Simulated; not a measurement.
LiRh:

```
CELL_PARAMETERS angstrom
2.65230 0.00000 0.00000
-1.32615 2.29696 0.00000
0.00000 0.00000 4.32660
ATOMIC_POSITIONS crystal
Rh 0.66667 0.33333 0.00000
Li 0.00000 0.00000 0.50000
```

The cell comes from a database or a generator and needn't be the stable form of this composition.

| Property | Result |
| --- | --- |
| Program | unnamed code |
| Task | relaxation of cell and atoms |
| Functional | PBE0 |
| Potentials or basis | built-in PAW |
| Cutoff | 420 eV (not typed: the program's choice for these potentials) |
| k mesh | 6 × 6 × 3 |
| Occupations | fermi-dirac, width 0.05 eV |
| Spin | no spin polarisation |

At the start: volume 13.18 Å³/atom.

**Question.** Where does the relaxation end?

**Answer.** It ends after 5 steps and the volume is 12.85 Å³/atom (-2.5 %); space group P-6m2 (No. 187, to 0.05 Å).

Step by step:
| step | energy change (eV) | largest force (eV/Å) | volume (Å³) |
| --- | --- | --- | --- |
| 1 | 0.0000 | 0.0000 | 26.36 |
| 2 | -0.0053 | 0.0000 | 25.53 |
| 3 | -0.0061 | 0.0000 | 25.72 |
| 4 | -0.0061 | 0.0000 | 25.71 |
| 5 | -0.0058 | 0.0000 | 25.71 |

Final structure:
```
Rh Li
1.0
     2.63491    0.00000    0.00000
    -1.31746    2.28190    0.00000
     0.00000    0.00000    4.27586
Rh Li
1 1
Cartesian
  1.3175 0.7606 0.0000
  0.0000 0.0000 2.1379
```

Caveat: the k mesh is coarse (spacing up to 0.48 Å⁻¹), so the values aren't converged, least of all with exact exchange; the plane-wave basis is chosen anew once the cell has moved, so the energies of steps on either side of that aren't comparable; the PAW data sets come from PBE, with cores solved anew for the run's functional, which leaves a small shift of forces and pressure.

Time and hardware: the PBE0 cell relaxation behind this (2 atoms in its input) took 2.5 min of wall time on 2 threads of Intel Xeon at 2.5 GHz (Skylake/Cascade Lake), with a peak memory of 0.67 GiB. Launch command: `dft run input.yaml --threads 2 --pin off --max-ram 5632MiB --backend cpu --events-out ev --progress --plain --runs-dir out`. The host was shared, and the program was a development build.
